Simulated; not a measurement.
Run this with the program, Python API and show what comes out.

`robust.py`:
```python
'''Refuse a result for Sc3TlB that has doubts or was not closed by its thresholds.'''

import warnings

import dft as az

XC = 'pbesol'
CUTOFF = 510
MESH = (5, 5, 5)
OCCUPATIONS = 'methfessel_paxton'
SMEARING_WIDTH = 0.05
SCF_TOL = 1e-08


def main() -> None:
    xtal = (
        az.Lattice.cubic(4.52)
        .space_group(221)
        .atom('Sc', [0.0, 0.5, 0.5])
        .atom('Tl', [0.0, 0.0, 0.0])
        .atom('B', [0.5, 0.5, 0.5])
    )

    base = (
        xtal.calculation()
        .functional(XC)
        .basis(CUTOFF)  # a bare number is in eV
        .kpoints(mesh=MESH)  # the mesh must be finer for metals
        .occupations(OCCUPATIONS, width=SMEARING_WIDTH)  # the run then minimises F = E - TS
        .scf(tolerance=SCF_TOL)
    )

    with warnings.catch_warnings(record=True) as caught:
        warnings.simplefilter('always')
        done = base.forces().stress().run(threads=1)
    for item in caught:
        if issubclass(item.category, (az.RunWarning, az.DeckWarning)):
            print(item.category.__name__, '-', str(item.message)[:120])
    r = done.report
    doubts = r['published_state_doubts']
    if doubts or r.get('closed_by') != 'deck_thresholds':
        print('rejected:', doubts, r.get('closed_by'))
    else:
        print(f'accepted: F = {r["free_energy_ev"]:.5f} eV')


if __name__ == '__main__':
    main()
```

`python robust.py` gives:
```text
DeckWarning - output.stress: scf.convergence.dr2_threshold = 1e-8 eV is looser than the 5e-10 eV advised for a printed stress (1e-10 e
accepted: F = -17784.24583 eV
```

Caveats:
- Total energies depend on the potentials; only differences at equal settings carry meaning. A total without «per atom» is that of the cell as typed.
- Spin is left out of this run.
- The mesh is modest for a metal, so energies can be off by several to tens of meV an atom and pressures by half a GPa or more; differences at equal mesh fare better.
- Spin-orbit coupling, which matters for elements this heavy, is left out.
- At these settings the cell as given stands under about 7 GPa, so it isn't at this functional's equilibrium volume.
- The structure is a deposited one; some such entries were measured under pressure or heat, so a shift against it needn't be the functional's error alone.
- The whole script took 1.8 s on 1 thread of Intel(R) Xeon(R) 6975P-C (Granite Rapids), with other jobs on the host, peak memory 0.46 GiB.
